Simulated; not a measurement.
**SiGeO (triplet): correlated methods under varied settings at a displaced geometry (v2)**

What do other methods and options give for SiGeO (triplet) at this geometry, and how long do they take?

Program: an electronic-structure code, Gaussian basis. Level of theory: the settings change from run to run. These are calculated values, not measurements.

31 further runs of the same task are left out: 11 that didn't finish, 20 set aside as unsound or not needed. Runs told in other sessions of the task aren't counted.

**1. The system**

The geometry is a PBE0/def2-TZVP stationary point (not a proven minimum) with its atoms shifted at random (size 0.100 Å). No spin-orbit coupling is included. The filled d shell of Ge may be among the frozen orbitals whatever the setting's name suggests.

3 atoms, charge 0, spin multiplicity 3.

Atoms are counted from 1 here; the program's logs count them from 0.

Bond lengths: O1–Ge2 2.016 Å, O1–Si3 1.583 Å, Ge2–Si3 2.449 Å. Angles: Ge2–O1–Si3 84.9°, O1–Ge2–Si3 40.1°, O1–Si3–Ge2 55.1°.

**2. CASCI(2,3)/STO-3G**

in.yaml reads:

```yaml
crystal:
  periodic: [false, false, false]
  atoms:
    - {symbol: O, position_ang: [0.123839, -1.020453, -0.864778]}
    - {symbol: Ge, position_ang: [-0.041035, 0.081815, 0.815251]}
    - {symbol: Si, position_ang: [0.035585, 0.369713, -1.615920]}
basis:
  gaussian: {orbitals: STO-3G}
magnetization: {spin_polarized: false, initial_magnetization: 2}
correlation: {active_space: {window: {electrons: 2, orbitals: 3}, fixed_orbitals: true}}
scf: {lower_state_search: light}
output: {forces: true}
```

Launch:

```
$ dft run in.yaml --threads 1 --pin off --events-out ev --progress --plain --max-ram 2393MiB
```

Output:

```text
Functional definition: HF
  name "HF"
  cite "Fock, Z. Phys. 61, 126 (1930) doi:10.1007/BF01340294"
  parent pbe
  exchange = exact_x
  correlation = 0
343 factors; integrals over basis functions are off by at most 1.9e-5 eV
mean field evaluation 1: about -65606.2828 eV, gradient 2.5e1 eV
mean field evaluation 2: about -65606.3301 eV, gradient 2.5e1 eV
mean field evaluation 4: about -65609.2016 eV, gradient 1.2e0 eV
mean field evaluation 8: about -65609.2388 eV, gradient 9.2e-4 eV
mean field evaluation 16: about -65606.2199 eV, gradient 2.0e-1 eV
mean field evaluation 32: about -65607.7016 eV, gradient 2.5e0 eV
mean field evaluation 64: about -65609.2184 eV, gradient 8.5e-1 eV
mean field -65609.23795042 eV, -2411.0950231391 hartree, gradient 1.4e-6 eV, S^2 2.000000; 7 other end points of the search recorded, 0 dependent functions left out
reference -65609.23795042 eV, -2411.0950231391 hartree; 28, 26 occupied and 4, 6 virtual orbitals, 343 factors
state -65609.23795042 eV, -2411.0950231391 hartree
the calculation of the forces begins
Total energy: -65609.23795042 eV, -2411.0950231391 hartree
Atom 0 at     0.123839    -1.020453    -0.864778 Å, force    -0.163049     1.251537     1.328381 eV/Å
Atom 1 at    -0.041035     0.081815     0.815251 Å, force     0.151907    -0.945966    -1.691478 eV/Å
Atom 2 at     0.035585     0.369713    -1.615920 Å, force     0.011143    -0.305571     0.363097 eV/Å
Dipole moment:     0.004107     0.198537    -0.508004 e Å
```

Wall time 1.4 s (1 thread of Arm Neoverse V1, shared host).

From the report: 4 determinants; active occupations 1.00, 1.00, 0.00. With so small a space the active step adds no correlation: the energy is the mean field's.

**3. CCSD(T)/6-31G**

in.yaml reads:

```yaml
crystal:
  periodic: [false, false, false]
  atoms:
    - {symbol: O, position_ang: [0.123839, -1.020453, -0.864778]}
    - {symbol: Ge, position_ang: [-0.041035, 0.081815, 0.815251]}
    - {symbol: Si, position_ang: [0.035585, 0.369713, -1.615920]}
basis:
  gaussian: {orbitals: 6-31G}
magnetization: {spin_polarized: false, initial_magnetization: 2}
hamiltonian: {xc: {name: B3LYP}}
correlation: {method: ccsd_t, electrons: outside_noble_gas}
```

The command is unchanged.

Output (excerpt; [...] marks lines left out):

```text
Functional definition: B3LYP
  name "B3LYP"
  cite "Stephens, Devlin, Chabalowski & Frisch, J. Phys. Chem. 98, 11623 (1994) doi:10.1021/j100096a001"
  cite "Becke, Phys. Rev. A 38, 3098 (1988) doi:10.1103/PhysRevA.38.3098"
  cite "Lee, Yang & Parr, Phys. Rev. B 37, 785 (1988) doi:10.1103/PhysRevB.37.785"
  cite "Vosko, Wilk & Nusair, Can. J. Phys. 58, 1200 (1980) doi:10.1139/p80-159"
[...]
466 factors; integrals over basis functions are off by at most 3.5e-4 eV
[...]
mean field -66431.60900273 eV, -2441.3166018883 hartree, gradient 9.7e-6 eV, S^2 2.000000; 3 other end points of the search recorded, 0 dependent functions left out
[...]
20 core orbitals not correlated: weight in the atoms' cores, before any rotation towards them, 0.991 or more for the frozen orbitals, at most 0.008 for the correlated occupied ones
reference -66359.71194256 eV, -2438.6744336607 hartree; 8, 6 occupied and 23, 25 virtual orbitals, 466 factors
second order -6.58952478 eV of doubles, -0.50834518 eV of singles
cycle   1  -6.02757920 eV  change     1.0e0 eV  update   1.6e-1
[...]
cycle  15  -6.62157902 eV  change    8.9e-6 eV  update   4.9e-6
perturbative correction -0.32618555 eV, -0.0119870979 hartree
Total energy: -66366.65970713 eV, -2438.9297592992 hartree
```

Run time: 6 s. Hardware: 1 thread of Arm Neoverse V1, shared host.

From the report: correlation -6.9478 eV; T1 0.029; largest double amplitude 0.05. The orbitals are Kohn-Sham ones, so correlation energy and T1 don't compare with those on Hartree-Fock orbitals.

**4. HF (ROHF)/cc-pVDZ**

Changes to in.yaml since step 3:

```diff
@@ -7,5 +7,5 @@
 basis:
-  gaussian: {orbitals: 6-31G}
+  gaussian: {orbitals: cc-pVDZ}
 magnetization: {spin_polarized: false, initial_magnetization: 2}
-hamiltonian: {xc: {name: B3LYP}}
-correlation: {method: ccsd_t, electrons: outside_noble_gas}
+hamiltonian: {xc: hf}
+output: {orbitals: {seedname: orbitals}}
```

The command is unchanged.

Output:

```text
Functional definition: HF
  name "HF"
  cite "Fock, Z. Phys. 61, 126 (1930) doi:10.1007/BF01340294"
  parent pbe
  exchange = exact_x
  correlation = 0
641 factors; integrals over basis functions are off by at most 7.2e-4 eV
mean field evaluation 1: about -66366.9600 eV, gradient 4.0e1 eV
mean field evaluation 2: about -66367.0993 eV, gradient 4.0e1 eV
mean field evaluation 4: about -66370.9431 eV, gradient 3.6e0 eV
mean field evaluation 8: about -66371.1479 eV, gradient 2.9e-1 eV
mean field evaluation 16: about -66321.9002 eV, gradient 1.5e2 eV
mean field evaluation 32: about -66369.6994 eV, gradient 4.0e0 eV
mean field -66371.15030783 eV, -2439.0947858313 hartree, gradient 2.4e-5 eV, S^2 2.000000; 0 other end points of the search recorded, 0 dependent functions left out
reference -66371.15030783 eV, -2439.0947858313 hartree; 28, 26 occupied and 31, 33 virtual orbitals, 641 factors
Total energy: -66371.15030783 eV, -2439.0947858313 hartree
```

Run time: 1.3 s. Hardware: 1 thread of Arm Neoverse V1, shared host.

**5. NEVPT2(8,7)/cc-pVDZ**

Changes to in.yaml since step 4:

```diff
@@ -9,3 +9,2 @@
 magnetization: {spin_polarized: false, initial_magnetization: 2}
-hamiltonian: {xc: hf}
-output: {orbitals: {seedname: orbitals}}
+correlation: {method: sc_nevpt2, electrons: outside_noble_gas, active_space: {window: {electrons: 8, orbitals: 7}}}
```

Same command.

Output:

```text
Functional definition: HF
  name "HF"
  cite "Fock, Z. Phys. 61, 126 (1930) doi:10.1007/BF01340294"
  parent pbe
  exchange = exact_x
  correlation = 0
641 factors; integrals over basis functions are off by at most 7.2e-4 eV
mean field evaluation 1: about -66366.9600 eV, gradient 4.0e1 eV
mean field evaluation 2: about -66367.0993 eV, gradient 4.0e1 eV
mean field evaluation 4: about -66370.9431 eV, gradient 3.6e0 eV
mean field evaluation 8: about -66371.1479 eV, gradient 2.9e-1 eV
mean field evaluation 16: about -66364.2480 eV, gradient 3.1e1 eV
mean field evaluation 32: about -66371.1499 eV, gradient 9.7e-2 eV
mean field evaluation 64: about -66367.8501 eV, gradient 3.5e0 eV
mean field -66371.15030783 eV, -2439.0947858313 hartree, gradient 2.9e-6 eV, S^2 2.000000; 6 other end points of the search recorded, 0 dependent functions left out
reference -66371.15030783 eV, -2439.0947858313 hartree; 28, 26 occupied and 31, 33 virtual orbitals, 641 factors
state -66372.89003612 eV, -2439.1587196668 hartree
state -66372.89003612 eV, -2439.1587196668 hartree; corrected -66379.39578460 eV, -2439.3978015136 hartree
Total energy: -66379.39578460 eV, -2439.3978015136 hartree
```

It took 13 s on 1 thread of Arm Neoverse V1, shared host.

From the report: 608 determinants; active occupations 2.00, 1.97, 1.97, 1.00, 1.00, 0.03, 0.03.

**6. BCCD on UHF/cc-pVDZ**

in.yaml reads:

```yaml
crystal:
  periodic: [false, false, false]
  atoms:
    - {symbol: O, position_ang: [0.123839, -1.020453, -0.864778]}
    - {symbol: Ge, position_ang: [-0.041035, 0.081815, 0.815251]}
    - {symbol: Si, position_ang: [0.035585, 0.369713, -1.615920]}
basis:
  gaussian: {orbitals: cc-pVDZ}
magnetization: {spin_polarized: true, initial_magnetization: 2}
correlation: {method: bccd, electrons: outside_noble_gas}
scf: {lower_state_search: off}
```

Launched as before.

Output (excerpt; [...] marks lines left out):

```text
Functional definition: HF
  name "HF"
  cite "Fock, Z. Phys. 61, 126 (1930) doi:10.1007/BF01340294"
  parent pbe
[...]
641 factors; integrals over basis functions are off by at most 7.2e-4 eV
[...]
mean field -66371.36219184 eV, -2439.1025724251 hartree, gradient 2.7e-6 eV, S^2 2.068111; 0 other end points of the search recorded, 0 dependent functions left out
20 core orbitals not correlated: weight in the atoms' cores, before any rotation towards them, 0.997 or more for the frozen orbitals, at most 0.003 for the correlated occupied ones
reference -66371.36219184 eV, -2439.1025724251 hartree; 8, 6 occupied and 31, 33 virtual orbitals, 641 factors
second order -8.61920296 eV of doubles, -0.00000000 eV of singles
cycle   1  -8.66208586 eV  change   -4.3e-2 eV  update   1.3e-1
[...]
cycle  16  -9.18621146 eV  change   -7.1e-6 eV  update   1.0e-5
Total energy: -66380.54840330 eV, -2439.4401594695 hartree
Checks for a lower state left out: stability, starts, cluster_reference, orbital_swaps, neighbouring_geometries, increment
```

Run time: 2.2 s. Hardware: 1 thread of Arm Neoverse V1, shared host.

From the report: ⟨S²⟩ of the determinant 2.068 (pure triplet: 2.00); correlation -9.1862 eV; largest double amplitude 0.05.

**7. BCCD on UHF/6-31G***

Changes to in.yaml since step 6:

```diff
@@ -7,5 +7,4 @@
 basis:
-  gaussian: {orbitals: cc-pVDZ}
+  gaussian: {orbitals: "6-31G*"}
 magnetization: {spin_polarized: true, initial_magnetization: 2}
 correlation: {method: bccd, electrons: outside_noble_gas}
-scf: {lower_state_search: off}
```

The command is unchanged.

Output (excerpt; [...] marks lines left out):

```text
Functional definition: HF
  name "HF"
  cite "Fock, Z. Phys. 61, 126 (1930) doi:10.1007/BF01340294"
  parent pbe
[...]
602 factors; integrals over basis functions are off by at most 7.5e-4 eV
[...]
mean field -66364.04746102 eV, -2438.8337610254 hartree, gradient 5.7e-6 eV, S^2 2.066075; 3 other end points of the search recorded, 0 dependent functions left out
20 core orbitals not correlated: weight in the atoms' cores, before any rotation towards them, 0.997 or more for the frozen orbitals, at most 0.003 for the correlated occupied ones
reference -66364.04746102 eV, -2438.8337610254 hartree; 8, 6 occupied and 41, 43 virtual orbitals, 602 factors
second order -8.50080023 eV of doubles, -0.00000000 eV of singles
cycle   1  -8.51910507 eV  change   -1.8e-2 eV  update   1.3e-1
[...]
cycle  16  -9.03013660 eV  change   -8.6e-6 eV  update   9.3e-6
Total energy: -66373.07759762 eV, -2439.1656124248 hartree
```

Wall time 9.5 s (1 thread of Arm Neoverse V1, shared host).

From the report: ⟨S²⟩ of the determinant 2.066 (pure triplet: 2.00); correlation -9.0301 eV; largest double amplitude 0.05.

**8. CCSD(T) on UHF/cc-pVDZ**

Changes to in.yaml since step 7:

```diff
@@ -7,4 +7,5 @@
 basis:
-  gaussian: {orbitals: "6-31G*"}
+  gaussian: {orbitals: cc-pVDZ}
 magnetization: {spin_polarized: true, initial_magnetization: 2}
-correlation: {method: bccd, electrons: outside_noble_gas}
+correlation: {method: ccsd_t, electrons: valence, diis_vectors: 4}
+accuracy: high
```

Same command.

Output (excerpt; [...] marks lines left out):

```text
Functional definition: HF
  name "HF"
  cite "Fock, Z. Phys. 61, 126 (1930) doi:10.1007/BF01340294"
  parent pbe
[...]
1211 factors; integrals over basis functions are off by at most 4.4e-9 eV
[...]
mean field -66371.36247086 eV, -2439.1025826787 hartree, gradient 2.6e-8 eV, S^2 2.068113; 6 other end points of the search recorded, 0 dependent functions left out
determinant -66371.36247086 eV, -2439.1025826787 hartree, with singles and doubles -66381.05336030 eV, -2439.4587162969 hartree
determinant -66369.37847972 eV, -2439.0296723491 hartree, with singles and doubles -66378.91242511 eV, -2439.3800383801 hartree
determinant -66369.12477998 eV, -2439.0203490556 hartree, with singles and doubles -66378.81501169 eV, -2439.3764585029 hartree
15 core orbitals not correlated: weight in the atoms' cores, before any rotation towards them, 1.000 or more for the frozen orbitals, at most 0.000 for the correlated occupied ones
reference -66371.36247086 eV, -2439.1025826787 hartree; 13, 11 occupied and 31, 33 virtual orbitals, 1211 factors
second order -9.08632100 eV of doubles, -0.00000000 eV of singles
cycle   1  -9.69171673 eV  change   -8.3e-4 eV  update   2.6e-3
[...]
cycle  26  -9.69334025 eV  change   -2.8e-9 eV  update   2.5e-9
perturbative correction -0.40799197 eV, -0.0149934284 hartree
Total energy: -66381.46380308 eV, -2439.4737997908 hartree
```

Wall time 24 s (1 thread of Arm Neoverse V1, shared host); peak memory 0.25 GiB.

From the report: ⟨S²⟩ of the determinant 2.068 (pure triplet: 2.00); correlation -10.1013 eV; T1 0.024; largest double amplitude 0.05.

**9. CISDTQ/STO-3G**

in.yaml reads:

```yaml
crystal:
  periodic: [false, false, false]
  atoms:
    - {symbol: O, position_ang: [0.123839, -1.020453, -0.864778]}
    - {symbol: Ge, position_ang: [-0.041035, 0.081815, 0.815251]}
    - {symbol: Si, position_ang: [0.035585, 0.369713, -1.615920]}
basis:
  gaussian: {orbitals: STO-3G}
magnetization: {spin_polarized: false, initial_magnetization: 2}
correlation: {active_space: {ras: {orbitals: [6, 2, 4], electrons: 14, max_holes: 4, max_particles: 4}, fixed_orbitals: true}}
accuracy: high
scf: {lower_state_search: light}
output: {forces: true}
```

Launched as before.

Output (excerpt; [...] marks lines left out):

```text
Functional definition: HF
  name "HF"
  cite "Fock, Z. Phys. 61, 126 (1930) doi:10.1007/BF01340294"
  parent pbe
[...]
504 factors; integrals over basis functions are off by at most 1.7e-8 eV
[...]
mean field -65609.23822141 eV, -2411.0950330978 hartree, gradient 6.4e-8 eV, S^2 2.000000; 7 other end points of the search recorded, 0 dependent functions left out
reference -65609.23822141 eV, -2411.0950330978 hartree; 28, 26 occupied and 4, 6 virtual orbitals, 504 factors
state -65611.97255718 eV, -2411.1955180839 hartree
[...]
Total energy: -65611.97255718 eV, -2411.1955180839 hartree
Atom 0 at     0.123839    -1.020453    -0.864778 Å, force     0.379114    -5.188414     1.610916 eV/Å
Atom 1 at    -0.041035     0.081815     0.815251 Å, force    -0.021315     0.822193    -1.184782 eV/Å
Atom 2 at     0.035585     0.369713    -1.615920 Å, force    -0.357799     4.366221    -0.426134 eV/Å
Dipole moment:     0.010369     0.019346    -0.288556 e Å
```

Wall time 4.2 s (1 thread of Arm Neoverse V1, shared host).

From the report: 85,354 determinants.

**10. MP2 on UHF/cc-pVDZ**

in.yaml reads:

```yaml
crystal:
  periodic: [false, false, false]
  atoms:
    - {symbol: O, position_ang: [0.123839, -1.020453, -0.864778]}
    - {symbol: Ge, position_ang: [-0.041035, 0.081815, 0.815251]}
    - {symbol: Si, position_ang: [0.035585, 0.369713, -1.615920]}
basis:
  gaussian: {orbitals: cc-pVDZ}
magnetization: {spin_polarized: true, initial_magnetization: 2}
correlation: {method: mp2, electrons: valence}
```

The command is unchanged.

Output (excerpt; [...] marks lines left out):

```text
Functional definition: HF
  name "HF"
  cite "Fock, Z. Phys. 61, 126 (1930) doi:10.1007/BF01340294"
  parent pbe
[...]
641 factors; integrals over basis functions are off by at most 7.2e-4 eV
[...]
mean field -66371.36219184 eV, -2439.1025724251 hartree, gradient 2.7e-6 eV, S^2 2.068111; 4 other end points of the search recorded, 0 dependent functions left out
15 core orbitals not correlated: weight in the atoms' cores, before any rotation towards them, 1.000 or more for the frozen orbitals, at most 0.000 for the correlated occupied ones
reference -66371.36219184 eV, -2439.1025724251 hartree; 13, 11 occupied and 31, 33 virtual orbitals, 641 factors
second order -9.08631175 eV of doubles, -0.00000000 eV of singles
Total energy: -66380.44850359 eV, -2439.4364882230 hartree
```

Run time: 2.3 s. Hardware: 1 thread of Arm Neoverse V1, shared host.

From the report: ⟨S²⟩ of the determinant 2.068 (pure triplet: 2.00).

**11. The runs in one table**

Where basis and cores are those of an earlier UCCSDT(Q)/cc-pVDZ run (-66381.0599 eV), and the records show the same count of frozen orbitals and kind of state, the miss against it is given; a blank cell means that this couldn't be shown.

```
                            level         correlated  functions  energy (eV)  from UCCSDT(Q) (meV)   time
                CASCI(2,3)/STO-3G                            32  -65609.2380                        1.4 s
CCSD(T)/6-31G (on B3LYP orbitals)  outside noble gas         51  -66366.6597                          6 s
                HF (ROHF)/cc-pVDZ                            59  -66371.1503                9909.5  1.3 s
              NEVPT2(8,7)/cc-pVDZ  outside noble gas         59  -66379.3958                1664.1   13 s
              BCCD on UHF/cc-pVDZ  outside noble gas         59  -66380.5484                 511.4  2.2 s
               BCCD on UHF/6-31G*  outside noble gas         69  -66373.0776                        9.5 s
           CCSD(T) on UHF/cc-pVDZ            valence         59  -66381.4638                         24 s
                    CISDTQ/STO-3G  outside noble gas         32  -65611.9726                        4.2 s
               MP2 on UHF/cc-pVDZ            valence         59  -66380.4485                        2.3 s
```

**12. What came out**

```
quantity                         value
    runs                             9
quickest      HF (ROHF)/cc-pVDZ, 1.3 s
 slowest  CCSD(T) on UHF/cc-pVDZ, 24 s
```

In words: Total energies in different bases, with other cores or another treatment of relativity can't be set against each other. «valence» and «outside noble gas» are the program's key words; the logs give how many orbitals each freezes, and for Ga to Kr the 3d shell needn't follow the word's plain sense. CCSD(T) on UHF/cc-pVDZ took 18 times as long as HF (ROHF)/cc-pVDZ; the jobs differ in more than the method. Among the correlated runs with a miss given, it spans +511 to +1664 meV. Hartree-Fock, CASSCF and CASCI lack dynamic correlation by design.
